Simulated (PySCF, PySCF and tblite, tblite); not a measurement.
**C6H12O2: conformers and averaged spectra**

Aim: find the conformers of C6H12O2 (`COC(=O)C(C)(C)C`), weigh them, and average their properties.

Computed with tblite 0.8.0 (tight binding) and PySCF 2.14.0 (DFT, with response routines of our own); each step states its level. Atoms count from 0 throughout.

## 1. The molecule as given

20 atoms, charge 0, multiplicity 1; geometry from: MMFF94s geometry.

Bonds of the start (Å): C0–H10 1.09, C0–H8 1.10, C0–H9 1.08, C0–O1 1.44, C2–C4 1.54, C2–O3 1.23, C4–C5 1.53, C4–C6 1.54, C4–C7 1.54, C5–H11 1.10, C5–H12 1.09, C5–H13 1.10, C6–H14 1.09, C6–H15 1.08, C6–H16 1.10, C7–H17 1.11, C7–H18 1.09, C7–H19 1.10, O1–C2 1.35.

## 2. GFN2-xTB relaxation, conformer 1

What the job is given:

```
{"job": {"xc": "GFN2-xTB", "basis": "xTB", "kind": "relax"}, "charge": 0, "multiplicity": 1}
C      2.840100     0.629000     0.783300
O      1.645500    -0.067900     0.389500
C      0.531700     0.691700     0.388600
O      0.494600     1.892700     0.663800
C     -0.697100    -0.132200    -0.028800
C     -0.912300    -1.277400     0.959000
C     -1.944300     0.768400    -0.044400
C     -0.468100    -0.680200    -1.445400
H      2.737200     1.015600     1.804300
H      3.663700    -0.073300     0.766000
H      3.038800     1.440200     0.077300
H     -1.016300    -0.897900     1.985300
H     -1.813600    -1.850100     0.730700
H     -0.057200    -1.974200     0.958800
H     -2.840300     0.211700    -0.336800
H     -1.832800     1.605100    -0.724900
H     -2.132400     1.192500     0.955900
H     -1.356500    -1.237400    -1.803900
H     -0.268800     0.125800    -2.155600
H      0.382900    -1.371500    -1.478300
```

Command:

```sh
> OMP_NUM_THREADS=1 python ens_run.py task.json out
```

One launch serves the whole session.

The log of the run:

```text
step      E/eV     max force
  0    -737.78443    2.452
  1    -737.82890    2.617
  2    -737.86680    0.295
  3    -737.87294    0.244
  4    -737.88117    0.190
  5    -737.88475    0.159
  6    -737.88891    0.111
  7    -737.89001    0.085
  8    -737.89065    0.076
  9    -737.89118    0.076
 10    -737.89179    0.083
 11    -737.89229    0.058
 12    -737.89267    0.046
 13    -737.89293    0.032
 14    -737.89293    0.032
 15    -737.89305    0.028
 16    -737.89329    0.064
 17    -737.89338    0.047
 18    -737.89350    0.045
 19    -737.89372    0.026
 20    -737.89380    0.025
 21    -737.89401    0.037
 22    -737.89415    0.029
 23    -737.89427    0.023
 24    -737.89436    0.024
 25    -737.89446    0.025
 26    -737.89456    0.021
 27    -737.89463    0.016
 28    -737.89468    0.016
 29    -737.89472    0.016
 30    -737.89477    0.016
 31    -737.89481    0.018
 32    -737.89485    0.018
 33    -737.89490    0.018
 34    -737.89496    0.022
 35    -737.89503    0.020
 36    -737.89510    0.017
 37    -737.89515    0.016
 38    -737.89521    0.016
 39    -737.89527    0.020
 40    -737.89532    0.021
 41    -737.89536    0.014
 42    -737.89538    0.013
 43    -737.89541    0.012
 44    -737.89543    0.011
 45    -737.89544    0.009
 46    -737.89544    0.006
 47    -737.89545    0.006
 48    -737.89545    0.005
```

The energy fell by 0.111 eV, and the atoms moved 0.05 Å (root mean square).

## 3. DFT optimisation, start 1: PBE0-D3(BJ)/def2-SVP

What the job is given:

```
{"job": {"kind": "geom", "xc": "PBE0", "basis": "def2-SVP", "d3": "d3bj", "grid": 1, "maxiter": 40}, "charge": 0, "multiplicity": 1}
C      2.812681     0.610483     0.776339
O      1.618026    -0.056884     0.398965
C      0.506169     0.691847     0.381759
O      0.518842     1.876766     0.177495
C     -0.738415    -0.147299     0.649463
C     -0.594080    -0.804611     2.026137
C     -1.967571     0.759354     0.618893
C     -0.841517    -1.222046    -0.437959
H      2.718065     1.016309     1.785747
H      3.603800    -0.134060     0.735942
H      3.022477     1.431868     0.087960
H     -0.500308    -0.047969     2.802267
H     -1.472282    -1.410046     2.238952
H      0.285589    -1.442370     2.052678
H     -2.866560     0.177500     0.806013
H     -2.056261     1.244360    -0.349732
H     -1.885228     1.534950     1.375839
H     -1.723827    -1.834862    -0.267458
H     -0.924988    -0.763094    -1.420843
H      0.037104    -1.861703    -0.425102
```

The log of the run:

```text
step      E/eV     max force
  0    -10493.02373   0.6789
  1    -10493.11556   0.4359
  2    -10493.14424   0.5900
  3    -10493.16320   0.5801
  4    -10493.15417   0.5844
  5    -10493.17350   0.1303
  6    -10493.18033   0.2721
  7    -10493.17989   0.2879
  8    -10493.17849   0.5907
  9    -10493.18448   0.1333
 10    -10493.18599   0.1873
 11    -10493.18635   0.0517
 12    -10493.18670   0.0417
 13    -10493.18685   0.0566
 14    -10493.18726   0.0719
 15    -10493.18747   0.0779
 16    -10493.18767   0.0740
 17    -10493.18777   0.0864
 18    -10493.18799   0.0503
 19    -10493.18812   0.0470
 20    -10493.18816   0.0414
 21    -10493.18816   0.0281
 22    -10493.18817   0.0050
```

Wall time 5.6 min (1 thread of Arm Neoverse V1, shared host); peak memory 0.71 GiB.

The energy fell by 0.164 eV, and the atoms moved 0.24 Å (root mean square).

## 4. Shieldings, conformer 1: wB97X-D/pcSseg-1 in chloroform

What the job is given:

```
{"job": {"xc": "wB97X-D", "basis": "pcSseg-1", "solvent": "chloroform", "kind": "nmr", "pop": true}, "charge": 0, "multiplicity": 1}
C      2.853296     0.636303     0.624124
O      1.623917    -0.056707     0.730227
C      0.517189     0.690056     0.609736
O      0.555034     1.879725     0.432192
C     -0.747380    -0.153482     0.719272
C     -0.739901    -0.885903     2.066436
C     -1.958710     0.767488     0.617262
C     -0.751639    -1.172890    -0.427139
H      2.947248     1.393805     1.416524
H      3.642928    -0.117574     0.724943
H      2.934563     1.145834    -0.347696
H     -0.718831    -0.174207     2.906492
H     -1.651082    -1.496386     2.164422
H      0.133063    -1.547778     2.153342
H     -2.885769     0.178460     0.686713
H     -1.961824     1.314612    -0.336027
H     -1.958465     1.514296     1.424097
H     -1.660327    -1.792545    -0.371737
H     -0.745699    -0.669698    -1.406647
H      0.124105    -1.834913    -0.373179
```

The log of the run:

```text
coarse grid: 16128 points
cycle   1  E = -385.9342764220  dE =  1.199e+00  |g| = 9.312e-01  |ddm| = 3.679e+00
cycle   2  E = -385.8518883400  dE =  8.239e-02  |g| = 1.211e+00  |ddm| = 1.266e+00
cycle   3  E = -386.0955251372  dE = -2.436e-01  |g| = 1.164e-01  |ddm| = 7.462e-01
cycle   4  E = -386.0974696267  dE = -1.944e-03  |g| = 6.299e-02  |ddm| = 9.954e-02
cycle   5  E = -386.0981231270  dE = -6.535e-04  |g| = 1.166e-02  |ddm| = 3.877e-02
cycle   6  E = -386.0981517830  dE = -2.866e-05  |g| = 3.502e-03  |ddm| = 1.161e-02
cycle   7  E = -386.0981551609  dE = -3.378e-06  |g| = 8.245e-04  |ddm| = 3.736e-03
final grid: 154128 points
cycle   8  E = -386.1702561178  dE = -2.399e-04  |g| = 4.204e-03  |ddm| = 5.097e-02
cycle   9  E = -386.1702600321  dE = -3.914e-06  |g| = 2.675e-03  |ddm| = 8.902e-03
cycle  10  E = -386.1702614580  dE = -1.426e-06  |g| = 9.467e-04  |ddm| = 2.284e-03
cycle  11  E = -386.1702616052  dE = -1.471e-07  |g| = 5.076e-04  |ddm| = 1.079e-03
cycle  12  E = -386.1702616524  dE = -4.728e-08  |g| = 5.816e-05  |ddm| = 3.585e-04
cycle  13  E = -386.1702616535  dE = -1.110e-09  |g| = 2.237e-05  |ddm| = 1.226e-04
cycle  14  E = -386.1702616537  dE = -1.315e-10  |g| = 8.478e-06  |ddm| = 2.675e-05
converged SCF energy = -386.1702616537

GIAO shielding tensors (ppm)
atom      isotropic    diamagn.    paramagn.     s11        s22        s33       span
  0 C      131.795     242.453    -110.658    101.874    116.614    176.896     75.022
  1 O      154.484     404.063    -249.579    -37.887    248.275    253.063    290.950
  2 C       -2.395     255.025    -257.420    -98.719     22.394     69.141    167.859
  3 O      -80.811     405.546    -486.357   -360.710   -210.392    328.669    689.379
  4 C      145.134     246.319    -101.185    134.844    135.518    165.042     30.198
  5 C      155.669     246.625     -90.956    137.200    146.030    183.776     46.575
  6 C      157.593     246.661     -89.068    145.210    146.809    180.760     35.551
  7 C      155.302     248.790     -93.488    136.574    145.303    184.030     47.456
  8 H       27.731      27.771      -0.040     23.825     25.335     34.033     10.208
  9 H       27.633      27.573       0.060     23.501     26.011     33.388      9.887
 10 H       27.712      29.135      -1.423     23.836     25.350     33.950     10.114
 11 H       30.285      30.013       0.272     26.797     27.696     36.362      9.564
 12 H       30.368      30.123       0.245     26.792     28.096     36.215      9.423
 13 H       29.816      30.701      -0.884     25.572     28.871     35.007      9.435
 14 H       30.631      30.554       0.077     26.790     28.646     36.457      9.666
 15 H       30.043      31.083      -1.040     26.671     27.512     35.946      9.275
 16 H       30.104      30.713      -0.610     26.786     27.470     36.054      9.268
 17 H       30.342      31.733      -1.391     26.821     28.021     36.184      9.363
 18 H       30.276      32.020      -1.744     26.753     27.746     36.327      9.574
 19 H       29.858      32.180      -2.322     25.630     28.881     35.062      9.433
```

Run time: 54 s. Hardware: 1 thread of Arm Neoverse V1, shared host; peak memory 1.1 GiB.

This run: HOMO -9.86 eV, LUMO 2.24 eV; dipole 2.26 D.

The fields below are evaluated on a grid from the run's orbitals.

Frontier orbitals at wB97X-D/pcSseg-1, with the share of their density that lies nearest to each atom:

```csv
orbital,energy (eV),lies on
HOMO,-9.86,O3 61 %; C4 10 %; O1 9 %
LUMO,2.24,C2 45 %; O3 26 %; O1 10 %
```

ELF in a plane through or near 8 of the atoms.

Ten even steps from ' ' (0.00) to '@' (1.00):
```
                                                        
                                                        
                                                        
                  ..::====--                            
                  --**%%%%##::  ..::..                  
                  **%%**%%%%::  --**==..                
                  ++%%::==##....++++++++**++..          
            ::--    ++##%%==  ::++**::@@@@@@##          
          ::****==....::%%++%%**@@++%%@@@@@@@@          
          ::::**::****##..%%%%++--**==%%@@@@**          
        ++##**::==%%::##--++++::::::  ..----            
      --@@@@@@%%==##==##..  --++++..                    
      ==@@@@@@##  ==%%##..    ..                        
        @@@@@@==  ..++::                                
        ..**++                                          
                                                        
                                                        
                                                        
                                                        
                                                        
```
The map spans 12.3 Å across and 8.9 Å up, centred on the molecule. Atoms in the plane (x, y in Å): C0 (-3.0, 0.0), O1 (-1.6, -0.4), C2 (-0.7, 0.6), O3 (-1.0, 1.8), C4 (0.7, 0.0), C6 (1.7, 1.2), H9 (-3.6, -0.9), H14 (2.8, 0.8).

log10 of the density (e/Å³) in the same plane.

Values, 10 rows by 14 columns:
```
-4.0 -4.0 -4.0 -4.0 -4.0 -4.0 -4.0 -4.0 -4.0 -4.0 -4.0 -4.0 -4.0 -4.0
-4.0 -4.0 -4.0 -4.0 -4.0 -2.7 -2.4 -3.0 -2.9 -2.8 -3.4 -4.0 -4.0 -4.0
-4.0 -4.0 -3.7 -3.1 -2.0 -0.7 -0.3 -1.3 -1.3 -1.2 -2.1 -3.1 -4.0 -4.0
-4.0 -4.0 -2.5 -1.7 -1.4  0.1  0.8 -0.8 -0.3  0.0 -0.9 -2.1 -3.9 -4.0
-4.0 -3.3 -1.5 -0.2 -0.2 -0.4  2.1  0.0  0.2  0.1 -0.1 -1.6 -3.6 -4.0
-4.0 -2.9 -1.0  0.2  0.2  1.2 -0.1  0.1  0.2 -1.0 -1.4 -2.4 -4.0 -4.0
-4.0 -3.0 -1.1 -0.3 -1.0 -0.3 -1.1 -1.0 -0.8 -1.4 -2.2 -3.4 -4.0 -4.0
-4.0 -3.8 -2.4 -1.9 -2.3 -2.0 -2.0 -1.5 -1.7 -1.9 -2.7 -3.8 -4.0 -4.0
-4.0 -4.0 -4.0 -3.7 -4.0 -3.9 -3.0 -2.6 -2.6 -3.0 -3.7 -4.0 -4.0 -4.0
-4.0 -4.0 -4.0 -4.0 -4.0 -4.0 -4.0 -4.0 -4.0 -4.0 -4.0 -4.0 -4.0 -4.0
```
The map spans 12.3 Å across and 8.9 Å up, centred on the molecule. Atoms in the plane (x, y in Å): C0 (-3.0, 0.0), O1 (-1.6, -0.4), C2 (-0.7, 0.6), O3 (-1.0, 1.8), C4 (0.7, 0.0), C6 (1.7, 1.2), H9 (-3.6, -0.9), H14 (2.8, 0.8).

On the surface of density 0.002 e/bohr³ the electrostatic potential runs from -1.92 V near O3 to 0.97 V near H9.

## 5. Single-point energy, conformer 1: CAM-B3LYP/def2-SVPD in chloroform

Changed since step 4:

```diff
@@ -1,2 +1,2 @@
-{"job": {"xc": "wB97X-D", "basis": "pcSseg-1", "solvent": "chloroform", "kind": "nmr", "pop": true}, "charge": 0, "multiplicity": 1}
+{"job": {"xc": "CAM-B3LYP", "basis": "def2-SVPD", "solvent": "chloroform", "kind": "sp"}, "charge": 0, "multiplicity": 1}
 C      2.853296     0.636303     0.624124
```

The log of the run:

```text
coarse grid: 16128 points
cycle   1  E = -385.6435583371  dE =  1.074e+00  |g| = 8.942e-01  |ddm| = 9.324e+00
cycle   2  E = -385.5116110740  dE =  1.319e-01  |g| = 1.277e+00  |ddm| = 2.946e+00
cycle   3  E = -385.7981047345  dE = -2.865e-01  |g| = 1.360e-01  |ddm| = 1.798e+00
cycle   4  E = -385.8010083197  dE = -2.904e-03  |g| = 6.677e-02  |ddm| = 2.838e-01
cycle   5  E = -385.8017827022  dE = -7.744e-04  |g| = 1.370e-02  |ddm| = 9.680e-02
cycle   6  E = -385.8018218036  dE = -3.910e-05  |g| = 3.745e-03  |ddm| = 4.325e-02
cycle   7  E = -385.8018254035  dE = -3.600e-06  |g| = 7.979e-04  |ddm| = 9.497e-03
final grid: 154128 points
cycle   8  E = -385.8884567969  dE = -4.963e-05  |g| = 4.356e-03  |ddm| = 2.650e-01
cycle   9  E = -385.8884568490  dE = -5.210e-08  |g| = 4.601e-03  |ddm| = 3.947e-02
cycle  10  E = -385.8884613310  dE = -4.482e-06  |g| = 5.805e-04  |ddm| = 8.627e-03
cycle  11  E = -385.8884613851  dE = -5.407e-08  |g| = 2.529e-04  |ddm| = 1.505e-03
cycle  12  E = -385.8884613969  dE = -1.184e-08  |g| = 7.795e-05  |ddm| = 9.179e-04
cycle  13  E = -385.8884613981  dE = -1.159e-09  |g| = 2.045e-05  |ddm| = 1.376e-04
cycle  14  E = -385.8884613982  dE = -8.720e-11  |g| = 5.334e-06  |ddm| = 5.103e-05
converged SCF energy = -385.8884613982
```

Run time: 35 s. Hardware: 1 thread of Arm Neoverse V1, shared host; peak memory 1.2 GiB.

This run: HOMO -9.47 eV, LUMO 1.22 eV; dipole 2.38 D.

## 6. Couplings, conformer 1: B3LYP/pcSseg-1+pcJ-1

Changed since step 5:

```diff
@@ -1,2 +1,2 @@
-{"job": {"xc": "CAM-B3LYP", "basis": "def2-SVPD", "solvent": "chloroform", "kind": "sp"}, "charge": 0, "multiplicity": 1}
+{"job": {"xc": "B3LYP", "basis": {"default": "pcSseg-1", "H": "pcJ-1"}, "nuclei": ["H", "F", "P", "Si", "B"], "kind": "j"}, "charge": 0, "multiplicity": 1}
 C      2.853296     0.636303     0.624124
```

The log of the run:

```text
coarse grid: 16128 points
cycle   1  E = -386.0401996973  dE =  8.821e-01  |g| = 9.946e-01  |ddm| = 3.357e+00
cycle   2  E = -385.6391367546  dE =  4.011e-01  |g| = 1.773e+00  |ddm| = 1.945e+00
cycle   3  E = -386.2076647226  dE = -5.685e-01  |g| = 3.355e-01  |ddm| = 1.442e+00
cycle   4  E = -386.2288165192  dE = -2.115e-02  |g| = 9.539e-02  |ddm| = 2.924e-01
cycle   5  E = -386.2301192070  dE = -1.303e-03  |g| = 3.438e-02  |ddm| = 6.497e-02
cycle   6  E = -386.2303643309  dE = -2.451e-04  |g| = 6.627e-03  |ddm| = 2.887e-02
cycle   7  E = -386.2303731664  dE = -8.836e-06  |g| = 1.942e-03  |ddm| = 6.676e-03
final grid: 154128 points
cycle   8  E = -386.3167239528  dE = -5.546e-05  |g| = 8.920e-03  |ddm| = 3.786e-02
cycle   9  E = -386.3167018455  dE =  2.211e-05  |g| = 1.362e-02  |ddm| = 1.754e-02
cycle  10  E = -386.3167409953  dE = -3.915e-05  |g| = 2.097e-03  |ddm| = 1.121e-02
cycle  11  E = -386.3167417695  dE = -7.742e-07  |g| = 4.311e-04  |ddm| = 1.456e-03
cycle  12  E = -386.3167417921  dE = -2.258e-08  |g| = 2.437e-04  |ddm| = 4.249e-04
cycle  13  E = -386.3167418032  dE = -1.112e-08  |g| = 3.098e-05  |ddm| = 1.718e-04
cycle  14  E = -386.3167418034  dE = -1.859e-10  |g| = 9.769e-06  |ddm| = 3.732e-05
converged SCF energy = -386.3167418034

Indirect spin-spin couplings (Hz)
  i      j    bonds     total        FC       PSO       DSO        SD
  8 H    9 H    2    -11.005   -10.756     2.282    -2.531         -
  8 H   10 H    2    -13.292   -13.152     2.006    -2.146         -
  8 H   14 H    6     -0.221    -0.059     0.843    -1.006         -
  8 H   18 H    6     -0.202    -0.026     0.847    -1.023         -
  9 H   10 H    2    -10.992   -10.742     2.278    -2.528         -
  9 H   15 H    6     -0.168     0.007     0.842    -1.017         -
  9 H   16 H    6     -0.167     0.006     0.833    -1.006         -
 10 H   11 H    6     -0.200    -0.022     0.858    -1.036         -
 10 H   14 H    6     -0.219    -0.056     0.845    -1.008         -
 11 H   12 H    2    -14.104   -14.039     2.066    -2.131         -
 11 H   13 H    2    -13.560   -13.516     1.998    -2.042         -
 11 H   14 H    4     -0.348    -0.241     0.311    -0.418         -
 11 H   15 H    4     -0.201     0.011     1.228    -1.440         -
 11 H   17 H    4     -0.270    -0.059     1.245    -1.456         -
 11 H   18 H    4      3.914     4.151     1.567    -1.804         -
 11 H   19 H    4     -0.196     0.021     1.227    -1.444         -
 12 H   13 H    2    -13.579   -13.517     2.069    -2.130         -
 12 H   16 H    4     -0.370    -0.264     0.293    -0.399         -
 12 H   18 H    4     -0.286    -0.075     1.241    -1.452         -
 12 H   19 H    4     -0.389    -0.293     0.283    -0.379         -
 13 H   15 H    4      4.118     4.355     1.556    -1.793         -
 13 H   17 H    4     -0.388    -0.294     0.266    -0.360         -
 13 H   18 H    4     -0.176     0.041     1.227    -1.444         -
 14 H   15 H    2    -13.164   -13.094     2.122    -2.191         -
 14 H   16 H    2    -13.203   -13.135     2.119    -2.187         -
 14 H   18 H    4     -0.347    -0.243     0.295    -0.399         -
 15 H   16 H    2    -14.911   -14.886     1.949    -1.974         -
 15 H   17 H    4     -0.378    -0.271     0.307    -0.414         -
 16 H   18 H    4     -0.186     0.026     1.233    -1.445         -
 16 H   19 H    4      4.122     4.360     1.557    -1.795         -
 17 H   18 H    2    -14.151   -14.085     2.065    -2.131         -
 17 H   19 H    2    -13.602   -13.539     2.068    -2.131         -
 18 H   19 H    2    -13.463   -13.415     2.005    -2.052         -
```

It took 63 s on 1 thread of Arm Neoverse V1, shared host; peak memory 1.1 GiB.

Key values: HOMO -7.51 eV, LUMO 0.17 eV; dipole 1.83 D.

## 7. Boltzmann average: properties at wB97X-D/pcSseg-1 in chloroform

What the job is given:

```
{"job": {"study": "conf", "smiles": "COC(=O)C(C)(C)C", "search": {"seed": 8903, "n_embed": 90, "ff_keep": 18, "window": 3.0, "nmax": 8, "temps": [200, 250, 298.15, 350, 400], "t_ref": 298.15, "order": 0.0005, "geom": true}, "level": {"nmr": {"xc": "wB97X-D", "basis": "pcSseg-1", "solvent": "chloroform"}, "sp": {"xc": "CAM-B3LYP", "basis": "def2-SVPD", "solvent": "chloroform"}, "j": {"xc": "B3LYP", "basis": {"default": "pcSseg-1", "H": "pcJ-1"}, "nuclei": ["H", "F", "P", "Si", "B"], "top": 4}}, "kind": "conf"}, "charge": 0, "multiplicity": 1}
C      2.853296     0.636303     0.624124
O      1.623917    -0.056707     0.730227
C      0.517189     0.690056     0.609736
O      0.555034     1.879725     0.432192
C     -0.747380    -0.153482     0.719272
C     -0.739901    -0.885903     2.066436
C     -1.958710     0.767488     0.617262
C     -0.751639    -1.172890    -0.427139
H      2.947248     1.393805     1.416524
H      3.642928    -0.117574     0.724943
H      2.934563     1.145834    -0.347696
H     -0.718831    -0.174207     2.906492
H     -1.651082    -1.496386     2.164422
H      0.133063    -1.547778     2.153342
H     -2.885769     0.178460     0.686713
H     -1.961824     1.314612    -0.336027
H     -1.958465     1.514296     1.424097
H     -1.660327    -1.792545    -0.371737
H     -0.745699    -0.669698    -1.406647
H      0.124105    -1.834913    -0.373179
```

The log of the run:

```text
conformer  sym    E(xTB)   E(DFT)   G(298.15 K)  weight  dipole/D
    1     Cs      0.000    0.000    0.000   1.0000    2.376

mean shielding (ppm) by class
class atoms           200 K      250 K   298.15 K      350 K      400 K
  0 C  0            131.795    131.795    131.795    131.795    131.795
  1 O  1            154.484    154.484    154.484    154.484    154.484
  2 C  2             -2.395     -2.395     -2.395     -2.395     -2.395
  3 O  3            -80.811    -80.811    -80.811    -80.811    -80.811
  4 C  4            145.135    145.135    145.135    145.135    145.135
  5 C  5,6,7        156.188    156.188    156.188    156.188    156.188
  6 H  8,9,10        27.692     27.692     27.692     27.692     27.692
  7 H  11,12,13      30.191     30.191     30.191     30.191     30.191
```

Wall time 2.6 min (1 thread of Arm Neoverse V1, shared host). This counts the runs that the step sums up.

The search (ETKDG and KDG, MMFF94s, GFN2-xTB) embedded 90 structures, kept 1 distinct ones after the force field and 1 after xTB; 1 was carried on (window 3.0 kcal/mol at the search's own energies). Energies: CAM-B3LYP/def2-SVPD in chloroform with D3(BJ).

The conformers at 298 K:

```csv
no.,group,mirror pair,ΔE xTB,ΔE DFT,ΔG,weight (%),μ (D),C0–O1–C2–O3 (°),O1–C2–C4–C5 (°),"A, B, C (GHz)"
1,Cs,no,0.00,0.00,0.00,100.0,2.38,0,58,"3.17, 1.52, 1.34"
```

Energies in kcal/mol. ΔG holds xTB vibrations and rotation, symmetry numbers and mirror pairs.

Shifts against references run at the same level (¹³C TMS 185.3, ¹H TMS 31.36, ¹⁷O H2O 339.6 ppm of shielding), by class of atoms, at 298 K:

```csv
atoms,environment,average,measured
C2,ester carbonyl carbon,187.7,–
C0,methyl carbon bonded to O,53.5,–
C4,quaternary sp3 carbon α to a carbonyl,40.1,38.7
"C5, C6, C7",methyl carbon,29.1,27.3
"H8, H9, H10",hydrogen on a methyl carbon bonded to O,3.67,–
"H11, H12, H13 and 6 more",hydrogen on a methyl carbon,1.17,1.20
O3,ester carbonyl oxygen,420.4,–
O1,ester alkoxy oxygen,185.1,–
```

Measured: solution, not stated per compound (mostly CDCl3 or CCl4); Pretsch, Buehlmann, Badertscher, Structure Determination of Organic Compounds, 4th ed. (2009).

Couplings (Hz, B3LYP/pcSseg-1+pcJ-1; one pair named for each class), from conformers that hold 100 % of the weight:

```csv
pair,bonds,average
H11–H12,2,-13.8
H8–H9,2,-11.8
```

(Continued in part 2 of 2.)
